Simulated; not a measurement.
# GeAsH₅ (singlet): inputs that go wrong

3 inputs are run for GeAsH₅ (singlet) as typed; the log has to tell whether the result can be used and what must change.

The runs use an electronic-structure code, Gaussian basis; the settings change from run to run.

8 further runs of the same task are left out: 2 that didn't finish, 6 set aside as unsound or not needed. Runs told in other sessions of the task aren't counted.

### 1 What is computed

The geometry is a PBE0/def2-TZVP stationary point (not a proven minimum). No spin-orbit coupling is included. The filled d shell of Ge, As may be among the frozen orbitals whatever the setting's name suggests.

7 atoms, charge 0, spin multiplicity 1.

Atoms are counted from 1 here; the program's logs count them from 0.

Bond lengths: Ge1–As2 2.427 Å, Ge1–H3 1.537 Å, Ge1–H4 1.537 Å, Ge1–H5 1.537 Å, As2–H6 1.523 Å, As2–H7 1.523 Å. Angles: As2–Ge1–H3 108.3°, As2–Ge1–H4 108.3°, As2–Ge1–H5 113.0°, H3–Ge1–H4 108.8°, H3–Ge1–H5 109.2°, H4–Ge1–H5 109.2°, Ge1–As2–H6 92.4°, Ge1–As2–H7 92.4°, H6–As2–H7 91.9°.

### 2 Try 1

Input file in.yaml:

```yaml
crystal:
  periodic: [false, false, false]
  atoms:
    - {symbol: Ge, position_ang: [-0.018865, 0.000013, 1.213910]}
    - {symbol: As, position_ang: [0.045523, -0.000034, -1.211962]}
    - {symbol: H, position_ang: [0.727031, -1.247104, 1.716006]}
    - {symbol: H, position_ang: [0.715777, 1.253763, 1.716177]}
    - {symbol: H, position_ang: [-1.449276, -0.006411, 1.776671]}
    - {symbol: H, position_ang: [-1.009541, -1.094238, -1.302755]}
    - {symbol: H, position_ang: [-1.008269, 1.095597, -1.303058]}
basis:
  gaussian: {orbitals: STO-3G}
correlation: {method: sc_nevpt2, electrons: all, active_space: {window: {electrons: 2, orbitals: 2}, states: [{multiplicity: 1, irrep: T2g, weights: [1]}]}}
```

Run with:

```console
$ dft run in.yaml --threads 1 --pin off --events-out ev --progress --plain --max-ram 2393MiB
```

Log:

```text
Functional definition: HF
  name "HF"
  cite "Fock, Z. Phys. 61, 126 (1930) doi:10.1007/BF01340294"
  parent pbe
  exchange = exact_x
  correlation = 0
556 factors; integrals over basis functions are off by at most 4.7e-8 eV
mean field evaluation 1: about -116028.1989 eV, gradient 7.5e0 eV
mean field evaluation 2: about -116028.2028 eV, gradient 7.5e0 eV
mean field evaluation 4: about -116028.5374 eV, gradient 4.5e-1 eV
mean field evaluation 8: about -116028.5385 eV, gradient 1.3e-6 eV
mean field -116028.53854747 eV, -4263.9701446514 hartree, gradient 3.9e-6 eV, S^2 0.000000; 0 other end points of the search recorded, 0 dependent functions left out
reference -116028.53854747 eV, -4263.9701446514 hartree; 35, 35 occupied and 6, 6 virtual orbitals, 556 factors
Error: the irrep T2g is not accepted for these orbitals, which take A, or 1 to 1
```

It took 0.42 s on 1 thread of Arm Neoverse V1, shared host.

Diagnosis: The run stopped with an error. The symmetry label isn't among those of the (sub)group in which the program labels its orbitals. Fix: name an irrep that the log lists.

### 3 Try 2

Input file in.yaml:

```yaml
crystal:
  periodic: [false, false, false]
  atoms:
    - {symbol: Ge, position_ang: [-0.018865, 0.000013, 1.213910]}
    - {symbol: As, position_ang: [0.045523, -0.000034, -1.211962]}
    - {symbol: H, position_ang: [0.727031, -1.247104, 1.716006]}
    - {symbol: H, position_ang: [0.715777, 1.253763, 1.716177]}
    - {symbol: H, position_ang: [-1.449276, -0.006411, 1.776671]}
    - {symbol: H, position_ang: [-1.009541, -1.094238, -1.302755]}
    - {symbol: H, position_ang: [-1.008269, 1.095597, -1.303058]}
basis:
  gaussian: {orbitals: cc-pVDZ}
correlation: {method: sc_nevpt2, electrons: outside_noble_gas, active_space: {window: {electrons: 2, orbitals: 2}, states: [{multiplicity: 1, weights: []}]}}
accuracy: high
```

The command is unchanged.

Log:

```text
Error: set 0 has no weights, but each of its states needs one positive weight
```

Run time: 0.03 s. Hardware: 1 thread of Arm Neoverse V1, shared host.

**Diagnosis.** The run was refused. The list of states asked for (weights, spin or count) can't be met. Cure: mend what the message names.

### 4 Try 3

Input file in.yaml:

```yaml
crystal:
  periodic: [false, false, false]
  atoms:
    - {symbol: Ge, position_ang: [-0.018865, 0.000013, 1.213910]}
    - {symbol: As, position_ang: [0.045523, -0.000034, -1.211962]}
    - {symbol: H, position_ang: [0.727031, -1.247104, 1.716006]}
    - {symbol: H, position_ang: [0.715777, 1.253763, 1.716177]}
    - {symbol: H, position_ang: [-1.449276, -0.006411, 1.776671]}
    - {symbol: H, position_ang: [-1.009541, -1.094238, -1.302755]}
    - {symbol: H, position_ang: [-1.008269, 1.095597, -1.303058]}
basis:
  gaussian: {orbitals: cc-pVDZ}
correlation: {active_space: {window: {electrons: 2, orbitals: 2}, states: [{multiplicity: 1, weights: [1, 1]}], root: 2}}
```

Same command.

Log:

```text
Error: the active space averages no state 2, counted from zero
```

Wall time 0.03 s (1 thread of Arm Neoverse V1, shared host).

Diagnosis: The run was refused. The root asked for lies beyond the states averaged. To mend it, average more states or name a lower root.

### 5 How the runs ended

```
try                level                ended                                                                                            cause    time
  1   NEVPT2(2,2)/STO-3G  stopped by an error  the symmetry label isn't among those of the (sub)group in which the program labels its orbitals  0.42 s
  2  NEVPT2(2,2)/cc-pVDZ              refused                               the list of states asked for (weights, spin or count) can't be met  0.03 s
  3  CASSCF(2,2)/cc-pVDZ              refused                                               the root asked for lies beyond the states averaged  0.03 s
```

1 stopped by an error, 2 refused.
